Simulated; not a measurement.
# CH5ClFGaSi: one molecule under many settings

Aim: run CH5ClFGaSi under a spread of inputs, and see what each costs and gives.

The runs use an electronic-structure code, Gaussian basis; the settings change from run to run.

## Step 1: The geometry

The geometry comes from an earlier relaxation with PBE0-D4 in a triple-zeta def2 set; it is a stationary point, not always the lowest conformer.

SMILES `C[SiH2][Ga]([F])[Cl]`, 10 atoms, charge 0, spin multiplicity 1.

Atoms are counted from 1 here; the program's logs count them from 0.

Bond lengths: C1–Si2 1.870 Å, C1–H6 1.091 Å, C1–H7 1.092 Å, C1–H8 1.091 Å, Si2–Ga3 2.397 Å, Si2–H9 1.488 Å, Si2–H10 1.488 Å, Ga3–F4 1.757 Å, Ga3–Cl5 2.142 Å. Angles: Si2–C1–H6 110.9°, Si2–C1–H7 110.2°, Si2–C1–H8 110.9°, H6–C1–H7 108.4°, H6–C1–H8 108.0°, H7–C1–H8 108.4°, C1–Si2–Ga3 111.3°, C1–Si2–H9 111.9°, C1–Si2–H10 111.9°, Ga3–Si2–H9 106.6°, Ga3–Si2–H10 106.6°, H9–Si2–H10 108.2°, Si2–Ga3–F4 121.5°, Si2–Ga3–Cl5 127.4°, F4–Ga3–Cl5 111.1°.

Coordinates:

```xyz
10
CH5ClFGaSi
C    -0.71327    0.29952    1.45840
Si    0.33155    0.76213   -0.02170
Ga    0.47517   -1.04662   -1.58803
F    -0.32351   -2.58349   -1.29127
Cl    1.52314   -1.06916   -3.45602
H    -0.28887   -0.56005    1.98027
H    -0.76670    1.13605    2.15889
H    -1.72866    0.04130    1.15238
H    -0.23599    1.92145   -0.76114
H     1.72712    1.09889    0.36821
```

## Step 2: B2PLYP/cc-pVDZ

in.yaml reads:

```yaml
crystal:
  periodic: [false, false, false]
  atoms:
    - {symbol: C, position_ang: [-0.713265, 0.299520, 1.458402]}
    - {symbol: Si, position_ang: [0.331546, 0.762129, -0.021703]}
    - {symbol: Ga, position_ang: [0.475174, -1.046619, -1.588029]}
    - {symbol: F, position_ang: [-0.323509, -2.583491, -1.291265]}
    - {symbol: Cl, position_ang: [1.523140, -1.069162, -3.456022]}
    - {symbol: H, position_ang: [-0.288873, -0.560048, 1.980271]}
    - {symbol: H, position_ang: [-0.766701, 1.136047, 2.158895]}
    - {symbol: H, position_ang: [-1.728656, 0.041297, 1.152379]}
    - {symbol: H, position_ang: [-0.235986, 1.921455, -0.761144]}
    - {symbol: H, position_ang: [1.727121, 1.098894, 0.368206]}
basis:
  gaussian: {orbitals: cc-pVDZ}
hamiltonian: {xc: {name: B2PLYP}}
```

The run is started by

```
> dft run in.yaml --threads 2 --pin off --events-out ev --progress --plain --max-ram 32768MiB --backend cpu
```

Log:

```text
Functional definition: B2PLYP
  name "B2PLYP"
  cite "Grimme, J. Chem. Phys. 124, 034108 (2006) doi:10.1063/1.2148954"
  cite "Becke, Phys. Rev. A 38, 3098 (1988) doi:10.1103/PhysRevA.38.3098"
  cite "Lee, Yang & Parr, Phys. Rev. B 37, 785 (1988) doi:10.1103/PhysRevB.37.785"
  parameter a = 0.53
  parameter c = 0.27
  exchange = (1 - a)*b88_x + a*exact_x
  correlation = (1 - c)*lyp_c + c*(mp2_os + mp2_ss)
1180 factors; integrals over basis functions are off by at most 9.3e-4 eV
mean field evaluation 1: about -76583.6544 eV, gradient 4.6e1 eV
mean field evaluation 2: about -76583.9181 eV, gradient 4.6e1 eV
mean field evaluation 4: about -76588.3191 eV, gradient 6.6e0 eV
mean field evaluation 8: about -76588.4157 eV, gradient 1.7e-1 eV
mean field evaluation 16: about -76588.4164 eV, gradient 1.9e-4 eV
mean field -76588.41636923 eV, -2814.5723880762 hartree, gradient 9.9e-6 eV, S^2 0.000000; 0 other end points of the search recorded, 0 dependent functions left out
21 core orbitals not correlated: weight in the atoms' cores, before any rotation towards them, 1.000 or more for the frozen orbitals, at most 0.000 for the correlated occupied ones
reference -76588.41655457 eV, -2814.5723948873 hartree; 20, 20 occupied and 75, 75 virtual orbitals, 1180 factors
second order -21.59826395 eV of doubles, -0.00000000 eV of singles
Total energy: -76594.24808584 eV, -2814.7866997086 hartree
```

Wall time 3.6 s (2 threads of AMD EPYC 7R13, shared host).

## Step 3: B3LYP/def2-SVP

Options: D3(BJ) dispersion, the search for lower states set to off.

in.yaml, as its differences from that of step 2:

```diff
@@ -14,3 +14,5 @@
 basis:
-  gaussian: {orbitals: cc-pVDZ}
-hamiltonian: {xc: {name: B2PLYP}}
+  gaussian: {orbitals: def2-SVP}
+hamiltonian: {xc: {name: B3LYP}, dispersion: d3bj}
+scf: {lower_state_search: off}
+output: {forces: true}
```

Same command.

Log:

```text
Functional definition: B3LYP
  name "B3LYP"
  cite "Stephens, Devlin, Chabalowski & Frisch, J. Phys. Chem. 98, 11623 (1994) doi:10.1021/j100096a001"
  cite "Becke, Phys. Rev. A 38, 3098 (1988) doi:10.1103/PhysRevA.38.3098"
  cite "Lee, Yang & Parr, Phys. Rev. B 37, 785 (1988) doi:10.1103/PhysRevB.37.785"
  cite "Vosko, Wilk & Nusair, Can. J. Phys. 58, 1200 (1980) doi:10.1139/p80-159"
  parameter a0 = 0.2
  parameter ax = 0.72
  parameter ac = 0.81
  exchange = (1 - a0 - ax)*slater_x + ax*b88_x + a0*exact_x
  correlation = (1 - ac)*vwn_rpa_c + ac*lyp_c
these checks for a lower state are left out or cut short: stability, starts, cluster_reference, orbital_swaps, neighbouring_geometries, increment
1176 factors; integrals over basis functions are off by at most 1.1e-3 eV
mean field evaluation 1: about -76595.5829 eV, gradient 6.1e1 eV
mean field evaluation 2: about -76578.4588 eV, gradient 1.2e2 eV
mean field evaluation 4: about -76603.0578 eV, gradient 4.8e0 eV
mean field evaluation 8: about -76603.1599 eV, gradient 3.6e-1 eV
mean field evaluation 16: about -76603.1600 eV, gradient 5.5e-5 eV
mean field -76603.16002584 eV, -2815.1142074630 hartree, gradient 2.4e-6 eV, S^2 0.000000; 0 other end points of the search recorded, 0 dependent functions left out
the calculation of the forces begins
reference -76603.16030533 eV, -2815.1142177339 hartree; 41, 41 occupied and 80, 80 virtual orbitals, 1176 factors
Total energy: -76603.56504954 eV, -2815.1290918094 hartree
Atom 0 at    -0.713265     0.299520     1.458402 Å, force     0.039267     0.020782    -0.053845 eV/Å
Atom 1 at     0.331546     0.762129    -0.021703 Å, force     0.109216     0.025184    -0.171962 eV/Å
Atom 2 at     0.475174    -1.046619    -1.588029 Å, force    -0.074056     0.135826     0.230035 eV/Å
Atom 3 at    -0.323509    -2.583491    -1.291265 Å, force    -0.099313    -0.191866     0.036048 eV/Å
Atom 4 at     1.523140    -1.069162    -3.456022 Å, force     0.174377    -0.006834    -0.312966 eV/Å
Atom 5 at    -0.288873    -0.560048     1.980271 Å, force     0.123169    -0.251325     0.154865 eV/Å
Atom 6 at    -0.766701     1.136047     2.158895 Å, force    -0.020708     0.238246     0.209308 eV/Å
Atom 7 at    -1.728656     0.041297     1.152379 Å, force    -0.297689    -0.074786    -0.087582 eV/Å
Atom 8 at    -0.235986     1.921455    -0.761144 Å, force    -0.036081     0.077162    -0.035675 eV/Å
Atom 9 at     1.727121     1.098894     0.368206 Å, force     0.081818     0.027612     0.031774 eV/Å
Dipole moment:    -0.095260     0.519066     0.541668 e Å
Checks for a lower state left out: stability, starts, cluster_reference, orbital_swaps, neighbouring_geometries, increment
```

It took 2 s on 2 threads of AMD EPYC 7R13, shared host.

Largest force 0.358 eV/Å, dipole 3.63 D.

## Step 4: B3LYP5/ANO-RCC-VTZP

Options: high accuracy, the search for lower states set to full.

in.yaml, as its differences from that of step 3:

```diff
@@ -14,5 +14,5 @@
 basis:
-  gaussian: {orbitals: def2-SVP}
-hamiltonian: {xc: {name: B3LYP}, dispersion: d3bj}
-scf: {lower_state_search: off}
-output: {forces: true}
+  gaussian: {orbitals: ANO-RCC-VTZP}
+hamiltonian: {xc: {name: B3LYP5}}
+accuracy: high
+scf: {lower_state_search: full}
```

Same command.

Log:

```text
Functional definition: B3LYP5
  name "B3LYP5"
  cite "Stephens, Devlin, Chabalowski & Frisch, J. Phys. Chem. 98, 11623 (1994) doi:10.1021/j100096a001"
  cite "Becke, Phys. Rev. A 38, 3098 (1988) doi:10.1103/PhysRevA.38.3098"
  cite "Lee, Yang & Parr, Phys. Rev. B 37, 785 (1988) doi:10.1103/PhysRevB.37.785"
  cite "Vosko, Wilk & Nusair, Can. J. Phys. 58, 1200 (1980) doi:10.1139/p80-159"
  parameter a0 = 0.2
  parameter ax = 0.72
  parameter ac = 0.81
  exchange = (1 - a0 - ax)*slater_x + ax*b88_x + a0*exact_x
  correlation = (1 - ac)*vwn5_c + ac*lyp_c
4489 factors; integrals over basis functions are off by at most 4.3e-9 eV
mean field evaluation 1: about -77180.0605 eV, gradient 7.1e1 eV
mean field evaluation 2: about -77180.1701 eV, gradient 7.1e1 eV
mean field evaluation 4: about -77188.3240 eV, gradient 2.7e1 eV
mean field evaluation 8: about -77189.6135 eV, gradient 8.0e-1 eV
mean field evaluation 16: about -77189.6244 eV, gradient 1.3e-4 eV
mean field -77189.62442866 eV, -2836.6663767468 hartree, gradient 3.6e-8 eV, S^2 0.000000; 0 other end points of the search recorded, 0 dependent functions left out
reference -77189.62448354 eV, -2836.6663787635 hartree; 41, 41 occupied and 200, 200 virtual orbitals, 4489 factors
Total energy: -77189.62448354 eV, -2836.6663787635 hartree
Relativity: scalar
```

Wall time 2.3 min (2 threads of AMD EPYC 7R13, shared host); peak memory 2.2 GiB.

## Step 5: HSE06/def2-TZVPP

Set apart from the defaults: atoms shaken by 0.08 Å, D3(BJ) dispersion, high accuracy.

in.yaml reads:

```yaml
crystal:
  periodic: [false, false, false]
  atoms:
    - {symbol: C, position_ang: [-0.775201, 0.259467, 1.453623]}
    - {symbol: Si, position_ang: [0.271194, 0.854133, 0.028819]}
    - {symbol: Ga, position_ang: [0.393579, -0.999557, -1.781894]}
    - {symbol: F, position_ang: [-0.206580, -2.555980, -1.238596]}
    - {symbol: Cl, position_ang: [1.596194, -1.100476, -3.388747]}
    - {symbol: H, position_ang: [-0.354396, -0.546965, 2.084537]}
    - {symbol: H, position_ang: [-0.626964, 1.244243, 2.199154]}
    - {symbol: H, position_ang: [-1.564018, 0.001055, 1.306890]}
    - {symbol: H, position_ang: [-0.244935, 1.837406, -0.852071]}
    - {symbol: H, position_ang: [1.783901, 1.073274, 0.333911]}
basis:
  gaussian: {orbitals: def2-TZVPP}
hamiltonian: {xc: {name: HSE06}, dispersion: d3bj}
accuracy: high
output: {forces: true}
```

The command is unchanged.

Log:

```text
Functional definition: HSE06
  name "HSE06"
  cite "Heyd, Scuseria & Ernzerhof, J. Chem. Phys. 118, 8207 (2003) doi:10.1063/1.1564060"
  cite "Krukau, Vydrov, Izmaylov & Scuseria, J. Chem. Phys. 125, 224106 (2006) doi:10.1063/1.2404663"
  cite "Heyd & Scuseria, J. Chem. Phys. 120, 7274 (2004) doi:10.1063/1.1668634"
  cite "Ernzerhof & Perdew, J. Chem. Phys. 109, 3313 (1998) doi:10.1063/1.476928"
  cite "Perdew, Burke & Ernzerhof, Phys. Rev. Lett. 77, 3865 (1996) doi:10.1103/PhysRevLett.77.3865"
  parent pbe
  parameter a = 0.25
  parameter omega = 0.11/bohr
  # The whole range is PBE's own exchange, as in plane waves. The composition of these papers is wPBEh.
  exchange = pbe_x - a*pbe_x_sr(omega) + a*exact_x_sr(omega)
  correlation = pbe_c
4411 factors; integrals over basis functions are off by at most 2.6e-8 eV
129 factors; integrals over basis functions are off by at most 1.8e-9 eV
mean field evaluation 1: about -76587.7849 eV, gradient 7.1e1 eV
mean field evaluation 2: about -76569.7841 eV, gradient 1.2e2 eV
mean field evaluation 4: about -76597.5050 eV, gradient 6.9e0 eV
mean field evaluation 8: about -76597.7038 eV, gradient 5.6e-1 eV
mean field evaluation 16: about -76597.7043 eV, gradient 1.6e-4 eV
mean field -76597.70427482 eV, -2814.9137123107 hartree, gradient 4.5e-8 eV, S^2 0.000000; 0 other end points of the search recorded, 0 dependent functions left out
the calculation of the forces begins
reference -76597.70427929 eV, -2814.9137124751 hartree; 41, 41 occupied and 223, 223 virtual orbitals, 4411 factors
Total energy: -76597.87575206 eV, -2814.9200139834 hartree
Atom 0 at    -0.775201     0.259467     1.453623 Å, force    17.770115     7.389943     5.744062 eV/Å
Atom 1 at     0.271194     0.854133     0.028819 Å, force     1.522981    -2.742925    -0.781781 eV/Å
Atom 2 at     0.393579    -0.999557    -1.781894 Å, force    -1.109098     1.115141     3.443585 eV/Å
Atom 3 at    -0.206580    -2.555980    -1.238596 Å, force    -0.268329    -0.414815    -0.086463 eV/Å
Atom 4 at     1.596194    -1.100476    -3.388747 Å, force     1.542944    -0.167962    -2.417706 eV/Å
Atom 5 at    -0.354396    -0.546965     2.084537 Å, force     0.493732     0.354045    -0.627313 eV/Å
Atom 6 at    -0.626964     1.244243     2.199154 Å, force    -1.141436    -2.478802    -1.669066 eV/Å
Atom 7 at    -1.564018     0.001055     1.306890 Å, force   -16.996528    -4.471170    -3.324422 eV/Å
Atom 8 at    -0.244935     1.837406    -0.852071 Å, force    -0.596962     1.397932    -0.269679 eV/Å
Atom 9 at     1.783901     1.073274     0.333911 Å, force    -1.217420     0.018612    -0.011217 eV/Å
Dipole moment:    -0.195841     0.641858     0.457613 e Å
```

Run time: 35 s. Hardware: 2 threads of AMD EPYC 7R13, shared host; peak memory 2 GiB.

Largest force 20.084 eV/Å, dipole 3.90 D.

## Step 6: r2SCANh/aug-cc-pVDZ

This run has atoms shaken by 0.15 Å, a grid of angular degree 11.

in.yaml reads:

```yaml
crystal:
  periodic: [false, false, false]
  atoms:
    - {symbol: C, position_ang: [-0.538943, 0.637542, 1.507387]}
    - {symbol: Si, position_ang: [0.527162, 0.727406, 0.124368]}
    - {symbol: Ga, position_ang: [0.584327, -1.306098, -1.647362]}
    - {symbol: F, position_ang: [-0.377868, -2.459341, -1.117292]}
    - {symbol: Cl, position_ang: [1.411710, -1.140844, -3.727867]}
    - {symbol: H, position_ang: [-0.381291, -0.560561, 2.110091]}
    - {symbol: H, position_ang: [-0.896931, 1.014880, 2.315473]}
    - {symbol: H, position_ang: [-1.752873, -0.027389, 1.147739]}
    - {symbol: H, position_ang: [0.006199, 1.880952, -0.685280]}
    - {symbol: H, position_ang: [1.879191, 1.211066, 0.254169]}
basis:
  gaussian: {orbitals: aug-cc-pVDZ, final_grid: {core_spheres: 5, valence_spheres: 4, degree: 11}}
hamiltonian: {xc: {name: r2SCANh}}
output: {forces: true}
```

Same command.

Log:

```text
Functional definition: r2SCANh
  name "r2SCANh"
  cite "Bursch, Neugebauer, Ehlert & Grimme, J. Chem. Phys. 156, 134105 (2022) doi:10.1063/5.0086040"
  cite "Furness, Kaplan, Ning, Perdew & Sun, J. Phys. Chem. Lett. 11, 8208 (2020) doi:10.1021/acs.jpclett.0c02405"
  cite "Furness, Kaplan, Ning, Perdew & Sun, J. Phys. Chem. Lett. 11, 9248 (2020) doi:10.1021/acs.jpclett.0c03077"
  parent r2scan
  parameter a = 0.1
  parameter k0 = 0.174
  parameter k1 = 0.065
  parameter a1 = 4.9479
  exchange = (1 - a)*r2scan_x(k0 = k0, k1 = k1, a1 = a1) + a*exact_x
  correlation = r2scan_c
1820 factors; integrals over basis functions are off by at most 9.4e-4 eV
mean field evaluation 1: about -76598.0853 eV, gradient 6.7e1 eV
mean field evaluation 2: about -76579.1168 eV, gradient 1.1e2 eV
mean field evaluation 4: about -76608.1982 eV, gradient 8.4e0 eV
mean field evaluation 8: about -76608.3528 eV, gradient 8.7e-1 eV
mean field evaluation 16: about -76608.3548 eV, gradient 3.4e-4 eV
mean field -76608.35476242 eV, -2815.3051105109 hartree, gradient 3.0e-5 eV, S^2 0.000000; 0 other end points of the search recorded, 0 dependent functions left out
the calculation of the forces begins
reference -76608.35479755 eV, -2815.3051118019 hartree; 41, 41 occupied and 140, 140 virtual orbitals, 1820 factors
Total energy: -76608.35479755 eV, -2815.3051118019 hartree
Atom 0 at    -0.538943     0.637542     1.507387 Å, force    -3.134353   -10.553382    -2.063111 eV/Å
Atom 1 at     0.527162     0.727406     0.124368 Å, force     0.603023     0.217825    -3.609477 eV/Å
Atom 2 at     0.584327    -1.306098    -1.647362 Å, force     3.937309     6.720813    -1.405995 eV/Å
Atom 3 at    -0.377868    -2.459341    -1.117292 Å, force    -3.874604    -5.246835     1.763072 eV/Å
Atom 4 at     1.411710    -1.140844    -3.727867 Å, force    -0.394497    -0.380973     0.925647 eV/Å
Atom 5 at    -0.381291    -0.560561     2.110091 Å, force     0.369351     2.950977    -1.556206 eV/Å
Atom 6 at    -0.896931     1.014880     2.315473 Å, force    -1.832662     4.115880     5.339996 eV/Å
Atom 7 at    -1.752873    -0.027389     1.147739 Å, force     3.361264     2.359489     0.320789 eV/Å
Atom 8 at     0.006199     1.880952    -0.685280 Å, force    -0.186711    -0.152335    -0.359125 eV/Å
Atom 9 at     1.879191     1.211066     0.254169 Å, force     1.151882    -0.031458     0.644411 eV/Å
Dipole moment:    -0.082693     0.092883     0.619393 e Å
```

Wall time 7.5 s (2 threads of AMD EPYC 7R13, shared host); peak memory 0.65 GiB.

Largest force 11.201 eV/Å, dipole 3.03 D.

## Step 7: BLYP/6-31G*

Options: multiplicity 3, restricted open-shell orbitals.

in.yaml reads:

```yaml
crystal:
  periodic: [false, false, false]
  atoms:
    - {symbol: C, position_ang: [-0.713265, 0.299520, 1.458402]}
    - {symbol: Si, position_ang: [0.331546, 0.762129, -0.021703]}
    - {symbol: Ga, position_ang: [0.475174, -1.046619, -1.588029]}
    - {symbol: F, position_ang: [-0.323509, -2.583491, -1.291265]}
    - {symbol: Cl, position_ang: [1.523140, -1.069162, -3.456022]}
    - {symbol: H, position_ang: [-0.288873, -0.560048, 1.980271]}
    - {symbol: H, position_ang: [-0.766701, 1.136047, 2.158895]}
    - {symbol: H, position_ang: [-1.728656, 0.041297, 1.152379]}
    - {symbol: H, position_ang: [-0.235986, 1.921455, -0.761144]}
    - {symbol: H, position_ang: [1.727121, 1.098894, 0.368206]}
basis:
  gaussian: {orbitals: "6-31G*"}
magnetization: {spin_polarized: false, initial_magnetization: 2}
hamiltonian: {xc: {name: BLYP}}
output: {forces: true}
```

The command is unchanged.

Log:

```text
Functional definition: BLYP
  name "BLYP"
  cite "Becke, Phys. Rev. A 38, 3098 (1988) doi:10.1103/PhysRevA.38.3098"
  cite "Lee, Yang & Parr, Phys. Rev. B 37, 785 (1988) doi:10.1103/PhysRevB.37.785"
  parameter beta = 0.0042
  parameter a = 0.04918
  parameter b = 0.132
  parameter c = 0.2533
  parameter d = 0.349
  exchange = b88_x(beta = beta)
  correlation = lyp_c(a = a, b = b, c = c, d = d)
1340 factors; their error is unknown
mean field evaluation 1: about -76595.4603 eV, gradient 6.7e1 eV
mean field evaluation 2: about -76508.1736 eV, gradient 2.0e2 eV
mean field evaluation 4: about -76602.1273 eV, gradient 2.0e1 eV
mean field evaluation 8: about -76604.2830 eV, gradient 3.7e0 eV
mean field evaluation 16: about -76604.2945 eV, gradient 3.0e-2 eV
mean field evaluation 32: about -76600.4761 eV, gradient 1.8e1 eV
mean field evaluation 64: about -76603.0274 eV, gradient 3.1e0 eV
mean field evaluation 96: about -76549.9882 eV, gradient 9.2e1 eV
mean field evaluation 128: about -76581.1896 eV, gradient 4.2e1 eV
mean field -76604.29446078 eV, -2815.1558971778 hartree, gradient 4.4e-5 eV, S^2 2.000000; 8 other end points of the search recorded, 0 dependent functions left out
the calculation of the forces begins
reference -76604.29485774 eV, -2815.1559117661 hartree; 42, 40 occupied and 71, 73 virtual orbitals, 1340 factors
Total energy: -76604.29485774 eV, -2815.1559117661 hartree
Atom 0 at    -0.713265     0.299520     1.458402 Å, force    -0.158528    -0.652104    -0.194371 eV/Å
Atom 1 at     0.331546     0.762129    -0.021703 Å, force     0.150518     0.571173     0.149982 eV/Å
Atom 2 at     0.475174    -1.046619    -1.588029 Å, force    -0.181312    -0.161498     0.182570 eV/Å
Atom 3 at    -0.323509    -2.583491    -1.291265 Å, force    -0.616772    -0.814693     0.504089 eV/Å
Atom 4 at     1.523140    -1.069162    -3.456022 Å, force     0.669447     0.352613    -0.926702 eV/Å
Atom 5 at    -0.288873    -0.560048     1.980271 Å, force     0.110035    -0.221682     0.213800 eV/Å
Atom 6 at    -0.766701     1.136047     2.158895 Å, force     0.098303     0.456323     0.162035 eV/Å
Atom 7 at    -1.728656     0.041297     1.152379 Å, force    -0.320242    -0.040107    -0.036658 eV/Å
Atom 8 at    -0.235986     1.921455    -0.761144 Å, force    -0.043521     0.322881    -0.129714 eV/Å
Atom 9 at     1.727121     1.098894     0.368206 Å, force     0.292072     0.187093     0.074969 eV/Å
Dipole moment:    -0.127521     0.668159     0.708467 e Å
```

It took 13 s on 2 threads of AMD EPYC 7R13, shared host.

Largest force 1.196 eV/Å, dipole 4.72 D.

## Step 8: B3LYP/6-31G*

Set apart from the defaults: the search for lower states set to off.

in.yaml, as its differences from that of step 7:

```diff
@@ -15,4 +15,3 @@
   gaussian: {orbitals: "6-31G*"}
-magnetization: {spin_polarized: false, initial_magnetization: 2}
-hamiltonian: {xc: {name: BLYP}}
-output: {forces: true}
+hamiltonian: {xc: {name: B3LYP}}
+scf: {lower_state_search: off}
```

Launched as before.

Log:

```text
Functional definition: B3LYP
  name "B3LYP"
  cite "Stephens, Devlin, Chabalowski & Frisch, J. Phys. Chem. 98, 11623 (1994) doi:10.1021/j100096a001"
  cite "Becke, Phys. Rev. A 38, 3098 (1988) doi:10.1103/PhysRevA.38.3098"
  cite "Lee, Yang & Parr, Phys. Rev. B 37, 785 (1988) doi:10.1103/PhysRevB.37.785"
  cite "Vosko, Wilk & Nusair, Can. J. Phys. 58, 1200 (1980) doi:10.1139/p80-159"
  parameter a0 = 0.2
  parameter ax = 0.72
  parameter ac = 0.81
  exchange = (1 - a0 - ax)*slater_x + ax*b88_x + a0*exact_x
  correlation = (1 - ac)*vwn_rpa_c + ac*lyp_c
these checks for a lower state are left out or cut short: stability, starts, cluster_reference, orbital_swaps, neighbouring_geometries, increment
1068 factors; integrals over basis functions are off by at most 7.9e-4 eV
mean field evaluation 1: about -76604.1331 eV, gradient 5.8e1 eV
mean field evaluation 2: about -76588.8616 eV, gradient 1.1e2 eV
mean field evaluation 4: about -76610.6782 eV, gradient 4.2e0 eV
mean field evaluation 8: about -76610.7967 eV, gradient 4.6e-1 eV
mean field evaluation 16: about -76610.7970 eV, gradient 5.7e-5 eV
mean field -76610.79703528 eV, -2815.3948623833 hartree, gradient 2.6e-6 eV, S^2 0.000000; 0 other end points of the search recorded, 0 dependent functions left out
reference -76610.79733100 eV, -2815.3948732508 hartree; 41, 41 occupied and 72, 72 virtual orbitals, 1068 factors
Total energy: -76610.79733100 eV, -2815.3948732508 hartree
Checks for a lower state left out: stability, starts, cluster_reference, orbital_swaps, neighbouring_geometries, increment
```

Run time: 1.6 s. Hardware: 2 threads of AMD EPYC 7R13, shared host.

(Continued in part 2 of 2.)
